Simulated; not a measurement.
A first try at a band structure of InSb3, space group Pm-3m, using the program's Python interface.

Script `insb3.py`:
```python
# -*- coding: utf-8 -*-
'''Band structure of InSb3.'''

import dft as az
from ase import Atoms
import matplotlib.pyplot as plt
import numpy as np

atoms = Atoms(
    ['In', 'Sb', 'Sb', 'Sb'],
    scaled_positions=[
        (0.0, 0.0, 0.0),
        (0.5, 0.0, 0.5),
        (0.0, 0.5, 0.5),
        (0.5, 0.5, 0.0),
    ],
    cell=[
        (4.80637, 0.0, 0.0),
        (0.0, 4.80637, 0.0),
        (0.0, 0.0, 4.80637),
    ],
    pbc=True,
)
crystal = az.Crystal.from_ase(atoms)

# vertices of the path, as fractions of the reciprocal vectors
path = [
    ('G', (0.0, 0.0, 0.0)),
    ('X', (0.0, 0.5, 0.0)),
    ('M', (0.5, 0.5, 0.0)),
    ('G', (0.0, 0.0, 0.0)),
    ('R', (0.5, 0.5, 0.5)),
    ('X', (0.0, 0.5, 0.0)),
]
model = (
    crystal.calculation()
    .functional('pbesol')
    .kpoints(4, 4, 4)
    .occupations('Fixed')
    .band_structure([point for _, point in path], intervals=10)
    .scf(extra_bands=10)
    .stress()
)
outcome = model.run(threads=1, pin='off')
rep = outcome.report

print(f'free energy      {rep["free_energy_ev"]:.5f} eV')
print(f'per atom         {rep["free_energy_ev"] / len(outcome.lattice.sites):.5f} eV')
print(f'SCF iterations   {rep["n_iterations"]}  (converged: {rep["converged"]})')

# pressure is a third of the trace
sigma = rep['stress_gpa']
voigt = [sigma[0][0], sigma[1][1], sigma[2][2], sigma[1][2], sigma[0][2], sigma[0][1]]
print('stress xx yy zz yz xz xy (GPa, compression positive):', ' '.join(f'{s:.3f}' for s in voigt))
print('P =', round(10 * float(np.mean(voigt[:3])), 2), 'kbar')

bands = outcome.band_structure()
fermi = bands.fermi_energy_ev
print(f'zero of the bands: {fermi:.3f} eV, the Fermi level found on the SCF mesh')
reciprocal = 2 * np.pi * np.linalg.inv(outcome.lattice.cell_ang).T
steps = np.linalg.norm(np.diff(bands.kpoints_frac @ reciprocal, axis=0), axis=1)
distance = np.concatenate([[0], np.cumsum(steps)])
fig, ax = plt.subplots(figsize=(5, 4))
for channel, colour in zip(bands.channels, ('C0', 'C3')):
    ax.plot(distance, channel.eigenvalues_ev - fermi, colour, lw=1)
ax.set_xticks(distance[::10], [label for label, _ in path])
ax.set(ylim=(-6, 6), ylabel='E - E_F (eV)', xlim=(0, distance[-1]))
ax.grid(axis='x')
fig.savefig('bands.png', dpi=100)
first = bands.channels[0].eigenvalues_ev - fermi
near = np.argsort(np.abs(first.mean(axis=0)))[:4]
for band in sorted(near):
    print(f'band {band + 1}: {first[:, band].min():.3f} to {first[:, band].max():.3f} eV')
```

Output of `python insb3.py`:
```text
DeckWarning: basis.ecutwfc = 420 eV, auto-derived from the records' recommended cutoffs: set by In (normal level)
RunWarning: iter 1: σ=0 fill of 29 bands saw a band overlap (occupied 14.0947 eV > unoccupied 9.5129 eV) — on an unconverged iterate often a transient of an unconverged empty band; one that stands at the close is told there (band_overlap_at_count); if the run fails to converge, the spectrum is likely genuinely metallic at σ=0 — use a smearing of finite width or the tetrahedron method (which not every kind of run takes: see the entry of scf.occupations.method in the input reference), with at [...]
RunWarning: a fill by count may have filled part of one level: at k-index 5 the highest filled band, 9.548676 eV, and the lowest empty band, 9.548676 eV, stand 0.000e0 eV apart, within the solve's uncertainty, 3.162e-4 eV. If they are one level, whatever splits it, however little, can move the result. A smearing (`scf.occupations.method` with a `width`) well over the split that the run's distortions make, where the deck can take one, can fill the level evenly. On an open shell (a free atom, a [...]
RunWarning: the bands overlap at the fill by count (29 filled at each k-point of a channel): the highest filled level, 14.211965 eV at k-index 9, stands 4.6633 eV over the lowest empty one, 9.548676 eV at k-index 5, so that a fill of the lowest levels lies lower and no gap is reported. A metal, or a carrier in a host's bands, wants a smearing of finite width or the tetrahedron method (`scf.occupations.method`). A defect's level that its images broaden is meant whole, and this fill is then the [...]
free energy      -24748.31448 eV
per atom         -6187.07862 eV
SCF iterations   6  (converged: True)
stress xx yy zz yz xz xy (GPa, compression positive): -0.961 -0.961 -0.961 0.000 0.000 -0.000
P = -9.61 kbar
zero of the bands: 14.212 eV, the Fermi level found on the SCF mesh
band 33: -2.441 to 0.016 eV
band 34: -1.620 to 2.703 eV
band 35: -0.724 to 2.703 eV
band 36: 0.356 to 2.703 eV
```
(Warnings from the package without file and line, shortened.)

The script ran to its end, but the result can't be trusted. Why?

The fault: fixed occupations, though the bands overlap at this level of theory. The correction:

`insb3.py`:
```python
# -*- coding: utf-8 -*-
'''Band structure of InSb3.'''

import dft as az
from ase import Atoms
import matplotlib.pyplot as plt
import numpy as np

atoms = Atoms(
    ['In', 'Sb', 'Sb', 'Sb'],
    scaled_positions=[
        (0.0, 0.0, 0.0),
        (0.5, 0.0, 0.5),
        (0.0, 0.5, 0.5),
        (0.5, 0.5, 0.0),
    ],
    cell=[
        (4.80637, 0.0, 0.0),
        (0.0, 4.80637, 0.0),
        (0.0, 0.0, 4.80637),
    ],
    pbc=True,
)
crystal = az.Crystal.from_ase(atoms)

# vertices of the path, as fractions of the reciprocal vectors
path = [
    ('G', (0.0, 0.0, 0.0)),
    ('X', (0.0, 0.5, 0.0)),
    ('M', (0.5, 0.5, 0.0)),
    ('G', (0.0, 0.0, 0.0)),
    ('R', (0.5, 0.5, 0.5)),
    ('X', (0.0, 0.5, 0.0)),
]
model = (
    crystal.calculation()
    .functional('pbesol')
    .kpoints(4, 4, 4)
    .occupations('fermi_dirac', width=0.05)
    .band_structure([point for _, point in path], intervals=10)
    .scf(extra_bands=10)
    .stress()
)
outcome = model.run(threads=1, pin='off')
rep = outcome.report

print(f'free energy      {rep["free_energy_ev"]:.5f} eV')
print(f'per atom         {rep["free_energy_ev"] / len(outcome.lattice.sites):.5f} eV')
print(f'SCF iterations   {rep["n_iterations"]}  (converged: {rep["converged"]})')

# pressure is a third of the trace
sigma = rep['stress_gpa']
voigt = [sigma[0][0], sigma[1][1], sigma[2][2], sigma[1][2], sigma[0][2], sigma[0][1]]
print('stress xx yy zz yz xz xy (GPa, compression positive):', ' '.join(f'{s:.3f}' for s in voigt))
print('P =', round(10 * float(np.mean(voigt[:3])), 2), 'kbar')

bands = outcome.band_structure()
fermi = bands.fermi_energy_ev
print(f'zero of the bands: {fermi:.3f} eV, the Fermi level found on the SCF mesh')
reciprocal = 2 * np.pi * np.linalg.inv(outcome.lattice.cell_ang).T
steps = np.linalg.norm(np.diff(bands.kpoints_frac @ reciprocal, axis=0), axis=1)
distance = np.concatenate([[0], np.cumsum(steps)])
fig, ax = plt.subplots(figsize=(5, 4))
for channel, colour in zip(bands.channels, ('C0', 'C3')):
    ax.plot(distance, channel.eigenvalues_ev - fermi, colour, lw=1)
ax.set_xticks(distance[::10], [label for label, _ in path])
ax.set(ylim=(-6, 6), ylabel='E - E_F (eV)', xlim=(0, distance[-1]))
ax.grid(axis='x')
fig.savefig('bands.png', dpi=100)
first = bands.channels[0].eigenvalues_ev - fermi
near = np.argsort(np.abs(first.mean(axis=0)))[:4]
for band in sorted(near):
    print(f'band {band + 1}: {first[:, band].min():.3f} to {first[:, band].max():.3f} eV')
```

After the fix:

```console
$ python insb3.py
DeckWarning: basis.ecutwfc = 420 eV, auto-derived from the records' recommended cutoffs: set by In (normal level)
free energy      -24749.00430 eV
per atom         -6187.25108 eV
SCF iterations   6  (converged: True)
stress xx yy zz yz xz xy (GPa, compression positive): -2.390 -2.390 -2.390 0.000 0.000 0.000
P = -23.9 kbar
zero of the bands: 10.419 eV, the Fermi level found on the SCF mesh
band 28: -4.631 to 0.667 eV
band 29: -1.042 to 3.692 eV
band 30: -0.885 to 3.692 eV
band 31: -0.275 to 3.793 eV
```
(Warnings from the package without file and line.)

Caveats:
- Total energies depend on the potentials; only differences at equal settings carry meaning.
- The computed bands are complete only to about 5.4 eV above the Fermi level.
- The mesh is modest for a metal, so energies can be off by several to tens of meV an atom and pressures by half a GPa or more; differences at equal mesh fare better.
- This cell is a computed structure, which may not be the phase found in nature.
- Gaps and levels are Kohn-Sham values on a finite set of k-points, without spin-orbit coupling.
- Hardware and time: 8.7 s on 1 thread of Arm Neoverse V1, on a shared host, peak memory 0.48 GiB.

(A comment or docstring line of the script was reworded after the run, the code is as it ran; lines on the test bed's own set-up are left out of the output.)
